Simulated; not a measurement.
Crystal: RuRh.

```
Rh Ru
1.0
     2.70942    0.00000    0.00000
    -1.35471    2.34642    0.00000
     0.00000    0.00000    4.29837
Rh Ru
1 1
Direct
  0.66667 0.33333 0.00000
  0.00000 0.00000 0.50000
```

The cell comes from a database or a generator and needn't be the stable form of this composition.

| Property | Result |
| --- | --- |
| Program | unnamed code |
| Task | relaxation of cell and atoms |
| Functional | PBE0 |
| Potentials or basis | built-in PAW |
| Cutoff | 420 eV (not typed: the program's choice for these potentials) |
| k mesh | 6 × 6 × 3 |
| Occupations | fermi-dirac, width 0.05 eV |
| Spin | no spin polarisation |

At the start: volume 13.66 Å³/atom.

Where does the relaxation end?

It ends after 6 steps and the volume is 13.34 Å³/atom (-2.4 %); space group P-6m2 (No. 187, to 0.05 Å).

The path:
```tsv
step	energy change (eV)	largest force (eV/Å)	volume (Å³)
1	0.0000	0.0000	27.33
2	-0.0163	0.0000	26.73
3	-0.0164	0.0000	26.68
4	-0.0160	0.0000	26.68
5	-0.0160	0.0000	26.68
6	-0.0160	0.0000	26.68
```

Final structure:
```
CELL_PARAMETERS angstrom
2.69101 0.00000 0.00000
-1.34550 2.33048 0.00000
0.00000 0.00000 4.25457
ATOMIC_POSITIONS crystal
Rh 0.66667 0.33333 0.00000
Ru 0.00000 0.00000 0.50000
```

Caveat: the k mesh is coarse (spacing up to 0.49 Å⁻¹), so the values aren't converged, least of all with exact exchange; the plane-wave basis is chosen anew once the cell has moved, so the energies of steps on either side of that aren't comparable; the PAW data sets come from PBE, with cores solved anew for the run's functional, which leaves a small shift of forces and pressure.

The PBE0 cell relaxation behind this (2 atoms in its input) needed 58 s of wall time on one NVIDIA H100 GPU, with 2 threads of AMD EPYC 7R13 (Zen 3). The host was shared, so the time is rough. The program was a development build.
